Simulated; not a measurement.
**CH₃GaO: one molecule under many settings**

Aim: run CH₃GaO under a spread of inputs, and see what each costs and gives.

Computed with an electronic-structure code, Gaussian basis. Level: the settings change from run to run.

## (1) The molecule

The structure was relaxed beforehand with PBE0-D4 in a triple-zeta def2 set.

SMILES `O=[CH][GaH2]`, 6 atoms, charge 0, spin multiplicity 1.

Atoms are counted from 1 here; the program's logs count them from 0.

Bond lengths: O1–C2 1.210 Å, C2–Ga3 2.014 Å, C2–H4 1.116 Å, Ga3–H5 1.566 Å, Ga3–H6 1.566 Å. Angles: O1–C2–Ga3 111.7°, O1–C2–H4 119.0°, Ga3–C2–H4 129.3°, C2–Ga3–H5 118.4°, C2–Ga3–H6 118.4°, H5–Ga3–H6 122.4°.

As a file:

```xyz
6
charge 0, multiplicity 1
O     0.1295   -1.6711    0.7634
C    -0.4340   -0.9803   -0.0552
Ga    0.3008    0.8943   -0.0778
H    -1.2494   -1.4277   -0.6714
H     1.5675    1.1884   -0.9504
H    -0.2723    1.9323    0.9451
```

## (2) SPW92/aug-pcseg-2

This run has finite nuclei, the search for lower states set to full.

The input, in.yaml:

```yaml
crystal:
  periodic: [false, false, false]
  atoms:
    - {symbol: O, position_ang: [0.129496, -1.671103, 0.763385]}
    - {symbol: C, position_ang: [-0.434045, -0.980321, -0.055209]}
    - {symbol: Ga, position_ang: [0.300828, 0.894314, -0.077760]}
    - {symbol: H, position_ang: [-1.249400, -1.427717, -0.671383]}
    - {symbol: H, position_ang: [1.567469, 1.188411, -0.950378]}
    - {symbol: H, position_ang: [-0.272348, 1.932315, 0.945145]}
basis:
  gaussian: {orbitals: aug-pcseg-2, nuclear_model: gaussian}
hamiltonian: {xc: {name: SPW92}}
scf: {lower_state_search: full}
```

Run with:

```
> dft run in.yaml --threads 2 --pin off --events-out ev --progress --plain --max-ram 4352MiB
```

Output:

```text
Functional definition: SPW92
  name "SPW92"
  cite "Dirac, Proc. Camb. Phil. Soc. 26, 376 (1930) doi:10.1017/S0305004100016108"
  cite "Slater, Phys. Rev. 81, 385 (1951) doi:10.1103/PhysRev.81.385"
  cite "Perdew & Wang, Phys. Rev. B 45, 13244 (1992) doi:10.1103/PhysRevB.45.13244"
  exchange = slater_x
  correlation = pw_c
1026 factors; their error is unknown
mean field evaluation 1: about -55397.8836 eV, gradient 6.0e1 eV
mean field evaluation 2: about -55333.4504 eV, gradient 1.6e2 eV
mean field evaluation 4: about -55404.2919 eV, gradient 1.2e1 eV
mean field evaluation 8: about -55404.7315 eV, gradient 1.2e-1 eV
mean field evaluation 16: about -55404.6954 eV, gradient 2.5e-4 eV
mean field -55404.69543237 eV, -2036.0850024881 hartree, gradient 6.6e-5 eV, S^2 0.000000; 0 other end points of the search recorded, 0 dependent functions left out
reference -55404.69549267 eV, -2036.0850047043 hartree; 24, 24 occupied and 196, 196 virtual orbitals, 1026 factors
Total energy: -55404.69549267 eV, -2036.0850047043 hartree
```

Wall time 2.3 s (2 threads of Arm Neoverse V1, shared host); peak memory 0.32 GiB.

## (3) rPW86-PBE/aug-cc-pVDZ

Set apart from the defaults: multiplicity 3, coordinates scaled by 1.05, high accuracy.

The input, in.yaml:

```yaml
crystal:
  periodic: [false, false, false]
  atoms:
    - {symbol: O, position_ang: [0.135970, -1.754658, 0.801554]}
    - {symbol: C, position_ang: [-0.455747, -1.029337, -0.057969]}
    - {symbol: Ga, position_ang: [0.315870, 0.939030, -0.081648]}
    - {symbol: H, position_ang: [-1.311869, -1.499103, -0.704952]}
    - {symbol: H, position_ang: [1.645842, 1.247832, -0.997897]}
    - {symbol: H, position_ang: [-0.285965, 2.028931, 0.992403]}
basis:
  gaussian: {orbitals: aug-cc-pVDZ}
magnetization: {spin_polarized: true, initial_magnetization: 2}
hamiltonian: {xc: {name: rPW86-PBE}}
accuracy: high
```

Launched as before.

Output:

```text
Functional definition: rPW86-PBE
  name "rPW86-PBE"
  cite "Murray, Lee & Langreth, J. Chem. Theory Comput. 5, 2754 (2009) doi:10.1021/ct900365q"
  cite "Perdew, Burke & Ernzerhof, Phys. Rev. Lett. 77, 3865 (1996) doi:10.1103/PhysRevLett.77.3865"
  parent pbe
  exchange = rpw86_x
  correlation = pbe_c
2175 factors; integrals over basis functions are off by at most 4.4e-9 eV
mean field evaluation 1: about -55527.5680 eV, gradient 3.7e1 eV
mean field evaluation 2: about -55443.0218 eV, gradient 1.1e2 eV
mean field evaluation 4: about -55533.1562 eV, gradient 1.9e1 eV
mean field evaluation 8: about -55534.5563 eV, gradient 4.4e-1 eV
mean field evaluation 16: about -55534.5563 eV, gradient 1.0e-1 eV
mean field evaluation 32: about -55534.4905 eV, gradient 1.4e0 eV
mean field -55534.55718575 eV, -2040.8573339013 hartree, gradient 2.8e-8 eV, S^2 2.004482; 5 other end points of the search recorded, 0 dependent functions left out
reference -55534.55721083 eV, -2040.8573348230 hartree; 25, 23 occupied and 84, 86 virtual orbitals, 2175 factors
Total energy: -55534.55721083 eV, -2040.8573348230 hartree
```

Wall time 48 s (2 threads of Arm Neoverse V1, shared host); peak memory 0.65 GiB.

⟨S²⟩ 2.004.

## (4) CCSD(T)/def2-mTZVPP

Set apart from the defaults: coordinates scaled by 1.05.

Changes to in.yaml since step 3:

```diff
@@ -10,5 +10,4 @@
 basis:
-  gaussian: {orbitals: aug-cc-pVDZ}
-magnetization: {spin_polarized: true, initial_magnetization: 2}
-hamiltonian: {xc: {name: rPW86-PBE}}
-accuracy: high
+  gaussian: {orbitals: def2-mTZVPP}
+hamiltonian: {xc: {name: HF}}
+correlation: {method: ccsd_t}
```

The command is unchanged.

Output (excerpt; [...] marks lines left out):

```text
Functional definition: HF
  name "HF"
  cite "Fock, Z. Phys. 61, 126 (1930) doi:10.1007/BF01340294"
  parent pbe
[...]
871 factors; integrals over basis functions are off by at most 8.4e-4 eV
[...]
mean field -55448.54779832 eV, -2037.6965472126 hartree, gradient 8.4e-7 eV, S^2 0.000000; 0 other end points of the search recorded, 0 dependent functions left out; unrestricted orbitals would lower it
11 core orbitals not correlated: weight in the atoms' cores, before any rotation towards them, 1.000 or more for the frozen orbitals, at most 0.000 for the correlated occupied ones
reference -55448.54779832 eV, -2037.6965472126 hartree; 13, 13 occupied and 70, 70 virtual orbitals, 871 factors
second order -14.65732792 eV of doubles, -0.00000000 eV of singles
cycle   1  -14.25391557 eV  change    4.0e-1 eV  update   1.3e-1
[...]
cycle  13  -15.01717991 eV  change    5.9e-6 eV  update   5.1e-6
perturbative correction -0.65564658 eV, -0.0240945673 hartree
Total energy: -55464.22062480 eV, -2038.2725129624 hartree
```

Wall time 5.5 s (2 threads of Arm Neoverse V1, shared host); peak memory 0.33 GiB.

T1 0.018.

## (5) RPBE/def2-mTZVPP

This run has high accuracy.

The input, in.yaml:

```yaml
crystal:
  periodic: [false, false, false]
  atoms:
    - {symbol: O, position_ang: [0.129496, -1.671103, 0.763385]}
    - {symbol: C, position_ang: [-0.434045, -0.980321, -0.055209]}
    - {symbol: Ga, position_ang: [0.300828, 0.894314, -0.077760]}
    - {symbol: H, position_ang: [-1.249400, -1.427717, -0.671383]}
    - {symbol: H, position_ang: [1.567469, 1.188411, -0.950378]}
    - {symbol: H, position_ang: [-0.272348, 1.932315, 0.945145]}
basis:
  gaussian: {orbitals: def2-mTZVPP}
hamiltonian: {xc: {name: RPBE}}
accuracy: high
output: {forces: true}
```

Launched as before.

Output (excerpt; [...] marks lines left out):

```text
Functional definition: RPBE
  name "RPBE"
  cite "Hammer, Hansen & Nørskov, Phys. Rev. B 59, 7413 (1999) doi:10.1103/PhysRevB.59.7413"
  cite "Perdew, Burke & Ernzerhof, Phys. Rev. Lett. 77, 3865 (1996) doi:10.1103/PhysRevLett.77.3865"
[...]
1864 factors; integrals over basis functions are off by at most 4.2e-9 eV
[...]
mean field -55508.38545538 eV, -2039.8955405504 hartree, gradient 1.8e-8 eV, S^2 0.000000; 0 other end points of the search recorded, 0 dependent functions left out
[...]
reference -55508.38545898 eV, -2039.8955406824 hartree; 24, 24 occupied and 70, 70 virtual orbitals, 1864 factors
Total energy: -55508.38545898 eV, -2039.8955406824 hartree
Atom 0 at     0.129496    -1.671103     0.763385 Å, force     0.788567    -0.929982     1.130989 eV/Å
Atom 1 at    -0.434045    -0.980321    -0.055209 Å, force    -0.698923     0.609698    -0.918157 eV/Å
Atom 2 at     0.300828     0.894314    -0.077760 Å, force    -0.012467     0.268035    -0.117366 eV/Å
Atom 3 at    -1.249400    -1.427717    -0.671383 Å, force    -0.242568    -0.121927    -0.187705 eV/Å
Atom 4 at     1.567469     1.188411    -0.950378 Å, force     0.198812     0.040104    -0.073492 eV/Å
Atom 5 at    -0.272348     1.932315     0.945145 Å, force    -0.033421     0.134071     0.165732 eV/Å
Dipole moment:    -0.209066     0.231835    -0.294088 e Å
```

Wall time 4 s (2 threads of Arm Neoverse V1, shared host).

Largest force 1.663 eV/Å, dipole 2.06 D.

## (6) RPA/def2-TZVPP

This run has atoms shaken by 0.03 Å, density fitting with cc-pVTZ-jkfit, correlated electrons set to all, high accuracy, the search for lower states set to full.

The input, in.yaml:

```yaml
crystal:
  periodic: [false, false, false]
  atoms:
    - {symbol: O, position_ang: [0.103460, -1.642769, 0.756257]}
    - {symbol: C, position_ang: [-0.432111, -0.962832, -0.068923]}
    - {symbol: Ga, position_ang: [0.299589, 0.889827, -0.082755]}
    - {symbol: H, position_ang: [-1.249541, -1.428850, -0.656632]}
    - {symbol: H, position_ang: [1.557648, 1.158571, -0.971383]}
    - {symbol: H, position_ang: [-0.232389, 1.901022, 1.007958]}
basis:
  gaussian: {orbitals: def2-TZVPP, fitting: {mean_field: cc-pVTZ-jkfit}}
hamiltonian: {xc: {name: HF}}
correlation: {method: rpa, electrons: all}
accuracy: high
scf: {lower_state_search: full}
```

The command is unchanged.

Output:

```text
Functional definition: HF
  name "HF"
  cite "Fock, Z. Phys. 61, 126 (1930) doi:10.1007/BF01340294"
  parent pbe
  exchange = exact_x
  correlation = 0
455 factors; integrals over basis functions are off by at most 7.3e-1 eV
mean field evaluation 1: about -55446.5946 eV, gradient 3.4e1 eV
mean field evaluation 2: about -55447.9395 eV, gradient 2.8e1 eV
mean field evaluation 4: about -55449.2226 eV, gradient 8.9e-1 eV
mean field evaluation 8: about -55449.2266 eV, gradient 1.0e-8 eV
mean field -55449.22658962 eV, -2037.7214923330 hartree, gradient 1.0e-8 eV, S^2 0.000000; 0 other end points of the search recorded, 0 dependent functions left out
reference -55449.22658962 eV, -2037.7214923330 hartree; 24, 24 occupied and 128, 128 virtual orbitals, 455 factors
Total energy: -55473.84085247 eV, -2038.6260498085 hartree
```

It took 1.3 s on 2 threads of Arm Neoverse V1, shared host.

## (7) RPBE/ANO-RCC-VTZP

This run has multiplicity 3, atoms shaken by 0.08 Å, high accuracy.

The input, in.yaml:

```yaml
crystal:
  periodic: [false, false, false]
  atoms:
    - {symbol: O, position_ang: [0.163237, -1.633330, 0.705227]}
    - {symbol: C, position_ang: [-0.324182, -1.009140, -0.135039]}
    - {symbol: Ga, position_ang: [0.205664, 0.876191, -0.090897]}
    - {symbol: H, position_ang: [-1.306456, -1.423853, -0.655753]}
    - {symbol: H, position_ang: [1.497037, 1.074129, -0.953406]}
    - {symbol: H, position_ang: [-0.225986, 1.989677, 1.033972]}
basis:
  gaussian: {orbitals: ANO-RCC-VTZP}
magnetization: {spin_polarized: true, initial_magnetization: 2}
hamiltonian: {xc: {name: RPBE}}
accuracy: high
output: {forces: true}
```

Launched as before.

Output (excerpt; [...] marks lines left out):

```text
Functional definition: RPBE
  name "RPBE"
  cite "Hammer, Hansen & Nørskov, Phys. Rev. B 59, 7413 (1999) doi:10.1103/PhysRevB.59.7413"
  cite "Perdew, Burke & Ernzerhof, Phys. Rev. Lett. 77, 3865 (1996) doi:10.1103/PhysRevLett.77.3865"
[...]
2707 factors; integrals over basis functions are off by at most 3.8e-9 eV
[...]
mean field -56026.72298931 eV, -2058.9440935803 hartree, gradient 7.5e-8 eV, S^2 2.004009; 4 other end points of the search recorded, 0 dependent functions left out
[...]
reference -56026.72299527 eV, -2058.9440937994 hartree; 25, 23 occupied and 120, 122 virtual orbitals, 2707 factors
Total energy: -56026.72299527 eV, -2058.9440937994 hartree
Relativity: scalar
Atom 0 at     0.163237    -1.633330     0.705227 Å, force     2.986850    -4.054253     6.386394 eV/Å
Atom 1 at    -0.324182    -1.009140    -0.135039 Å, force    -4.034733     1.315353    -6.505796 eV/Å
Atom 2 at     0.205664     0.876191    -0.090897 Å, force    -0.040495     2.473383     0.262211 eV/Å
Atom 3 at    -1.306456    -1.423853    -0.655753 Å, force     0.957240     1.049682     0.304633 eV/Å
Atom 4 at     1.497037     1.074129    -0.953406 Å, force    -0.115327    -0.037816    -0.299821 eV/Å
Atom 5 at    -0.225986     1.989677     1.033972 Å, force     0.246465    -0.746350    -0.147621 eV/Å
Dipole moment:    -0.186264    -0.036927    -0.213643 e Å
```

Run time: 2.1 min. Hardware: 2 threads of Arm Neoverse V1, shared host; peak memory 0.63 GiB.

Largest force 8.133 eV/Å, dipole 1.37 D, ⟨S²⟩ 2.004.

## (8) PBE0-DH/def2-SVP

Set apart from the defaults: coordinates scaled by 0.92.

The input, in.yaml:

```yaml
crystal:
  periodic: [false, false, false]
  atoms:
    - {symbol: O, position_ang: [0.119136, -1.537415, 0.702314]}
    - {symbol: C, position_ang: [-0.399321, -0.901895, -0.050792]}
    - {symbol: Ga, position_ang: [0.276762, 0.822769, -0.071539]}
    - {symbol: H, position_ang: [-1.149448, -1.313500, -0.617672]}
    - {symbol: H, position_ang: [1.442071, 1.093338, -0.874348]}
    - {symbol: H, position_ang: [-0.250560, 1.777730, 0.869534]}
basis:
  gaussian: {orbitals: def2-SVP}
hamiltonian: {xc: {name: PBE0-DH}}
```

Launched as before.

Output (excerpt; [...] marks lines left out):

```text
Functional definition: PBE0-DH
  name "PBE0-DH"
  cite "Brémond & Adamo, J. Chem. Phys. 135, 024106 (2011) doi:10.1063/1.3604569"
  cite "Perdew, Burke & Ernzerhof, Phys. Rev. Lett. 77, 3865 (1996) doi:10.1103/PhysRevLett.77.3865"
[...]
749 factors; integrals over basis functions are off by at most 8.9e-4 eV
[...]
mean field -55483.04157625 eV, -2038.9641701710 hartree, gradient 2.7e-6 eV, S^2 0.000000; 0 other end points of the search recorded, 0 dependent functions left out
11 core orbitals not correlated: weight in the atoms' cores, before any rotation towards them, 1.000 or more for the frozen orbitals, at most 0.000 for the correlated occupied ones
reference -55483.04159275 eV, -2038.9641707773 hartree; 13, 13 occupied and 51, 51 virtual orbitals, 749 factors
second order -17.51662808 eV of doubles, -0.00000000 eV of singles
Total energy: -55485.23117126 eV, -2039.0446363033 hartree
```

Wall time 1.6 s (2 threads of Arm Neoverse V1, shared host).

## (9) r2SCAN/aug-pcseg-2

Options: atoms shaken by 0.03 Å, density fitting with def2-universal-jkfit, D4 dispersion.

The input, in.yaml:

```yaml
crystal:
  periodic: [false, false, false]
  atoms:
    - {symbol: O, position_ang: [0.132873, -1.675328, 0.813269]}
    - {symbol: C, position_ang: [-0.403513, -0.993071, -0.015958]}
    - {symbol: Ga, position_ang: [0.342893, 0.902234, -0.057436]}
    - {symbol: H, position_ang: [-1.220004, -1.418554, -0.672628]}
    - {symbol: H, position_ang: [1.599368, 1.148820, -0.941772]}
    - {symbol: H, position_ang: [-0.263611, 1.931214, 0.928946]}
basis:
  gaussian: {orbitals: aug-pcseg-2, fitting: {mean_field: def2-universal-jkfit}}
hamiltonian: {xc: {name: r2SCAN}, dispersion: d4}
output: {forces: true}
```

The command is unchanged.

Output (excerpt; [...] marks lines left out):

```text
Functional definition: r2SCAN
  name "r2SCAN"
  cite "Furness, Kaplan, Ning, Perdew & Sun, J. Phys. Chem. Lett. 11, 8208 (2020) doi:10.1021/acs.jpclett.0c02405"
  cite "Furness, Kaplan, Ning, Perdew & Sun, J. Phys. Chem. Lett. 11, 9248 (2020) doi:10.1021/acs.jpclett.0c03077"
  parent r2scan
[...]
472 factors; integrals over basis functions are off by at most 1.2e0 eV
[...]
mean field -55509.60708756 eV, -2039.9404347047 hartree, gradient 5.4e-5 eV, S^2 0.000000; 0 other end points of the search recorded, 0 dependent functions left out
[...]
reference -55509.60710880 eV, -2039.9404354852 hartree; 24, 24 occupied and 196, 196 virtual orbitals, 472 factors
Total energy: -55509.62750991 eV, -2039.9411852123 hartree
Atom 0 at     0.132873    -1.675328     0.813269 Å, force     0.366524    -0.655890     0.651806 eV/Å
Atom 1 at    -0.403513    -0.993071    -0.015958 Å, force    -0.496019     0.915981    -0.904563 eV/Å
Atom 2 at     0.342893     0.902234    -0.057436 Å, force    -0.160038    -0.360734    -0.136254 eV/Å
Atom 3 at    -1.220004    -1.418554    -0.672628 Å, force     0.226643    -0.034847     0.254553 eV/Å
Atom 4 at     1.599368     1.148820    -0.941772 Å, force     0.022043     0.048578     0.064970 eV/Å
Atom 5 at    -0.263611     1.931214     0.928946 Å, force     0.040847     0.086913     0.069488 eV/Å
Dipole moment:    -0.187362     0.279454    -0.302045 e Å
```

Run time: 6 s. Hardware: 2 threads of Arm Neoverse V1, shared host; peak memory 0.26 GiB.

Largest force 1.380 eV/Å, dipole 2.17 D.

## (10) RPBE/def2-mTZVP

Options: D4 dispersion.

The input, in.yaml:

```yaml
crystal:
  periodic: [false, false, false]
  atoms:
    - {symbol: O, position_ang: [0.129496, -1.671103, 0.763385]}
    - {symbol: C, position_ang: [-0.434045, -0.980321, -0.055209]}
    - {symbol: Ga, position_ang: [0.300828, 0.894314, -0.077760]}
    - {symbol: H, position_ang: [-1.249400, -1.427717, -0.671383]}
    - {symbol: H, position_ang: [1.567469, 1.188411, -0.950378]}
    - {symbol: H, position_ang: [-0.272348, 1.932315, 0.945145]}
basis:
  gaussian: {orbitals: def2-mTZVP}
hamiltonian: {xc: {name: RPBE}, dispersion: d4}
```

Same command.

Output:

```text
Functional definition: RPBE
  name "RPBE"
  cite "Hammer, Hansen & Nørskov, Phys. Rev. B 59, 7413 (1999) doi:10.1103/PhysRevB.59.7413"
  cite "Perdew, Burke & Ernzerhof, Phys. Rev. Lett. 77, 3865 (1996) doi:10.1103/PhysRevLett.77.3865"
  parameter kappa = 0.804
  parameter beta = 0.06672455060314922
  exchange = rpbe_x(kappa = kappa, mu = beta*pi^2/3)
  correlation = pbe_c(beta = beta)
843 factors; their error is unknown
mean field evaluation 1: about -55502.2722 eV, gradient 6.0e1 eV
mean field evaluation 2: about -55436.5467 eV, gradient 1.6e2 eV
mean field evaluation 4: about -55508.0710 eV, gradient 1.0e1 eV
mean field evaluation 8: about -55508.3563 eV, gradient 8.8e-2 eV
mean field evaluation 16: about -55508.3332 eV, gradient 2.6e-5 eV
mean field -55508.33320920 eV, -2039.8936205384 hartree, gradient 2.6e-5 eV, S^2 0.000000; 0 other end points of the search recorded, 0 dependent functions left out
reference -55508.33324737 eV, -2039.8936219412 hartree; 24, 24 occupied and 64, 64 virtual orbitals, 843 factors
Total energy: -55508.66607106 eV, -2039.9058529862 hartree
```

Wall time 0.85 s (2 threads of Arm Neoverse V1, shared host).

## (11) The runs in one table

```
                level  charge  multiplicity  geometry  functions  energy (eV)     time
    SPW92/aug-pcseg-2       0             1   relaxed        220   -55404.695    2.3 s
rPW86-PBE/aug-cc-pVDZ       0             3    scaled        109   -55534.557     48 s
  CCSD(T)/def2-mTZVPP       0             1    scaled         94   -55464.221    5.5 s
     RPBE/def2-mTZVPP       0             1   relaxed         94   -55508.385      4 s
       RPA/def2-TZVPP       0             1    shaken        152   -55473.841    1.3 s
    RPBE/ANO-RCC-VTZP       0             3    shaken        145   -56026.723  2.1 min
     PBE0-DH/def2-SVP       0             1    scaled         75   -55485.231    1.6 s
   r2SCAN/aug-pcseg-2       0             1    shaken        220   -55509.628      6 s
      RPBE/def2-mTZVP       0             1   relaxed         88   -55508.666   0.85 s
```

## (12) What came out

| quantity | value |
| --- | --- |
| runs | 9 |
| quickest | RPBE/def2-mTZVP, 0.85 s |
| slowest | RPBE/ANO-RCC-VTZP, 2.1 min |
| spread of total energies, same state and geometry | 104.0 eV |

In words: Run time spans a factor of 151, from RPBE/def2-mTZVP to RPBE/ANO-RCC-VTZP. The jobs differ in tasks and options as well as level. Total energies at one charge and spin differ by 104 eV between levels, so only differences within one level mean anything. At the PBE0-D4/def2-TZVP geometry and in the same state, runs without warnings or point charges leave forces up to 1.66 eV/Å (RPBE/def2-mTZVPP).
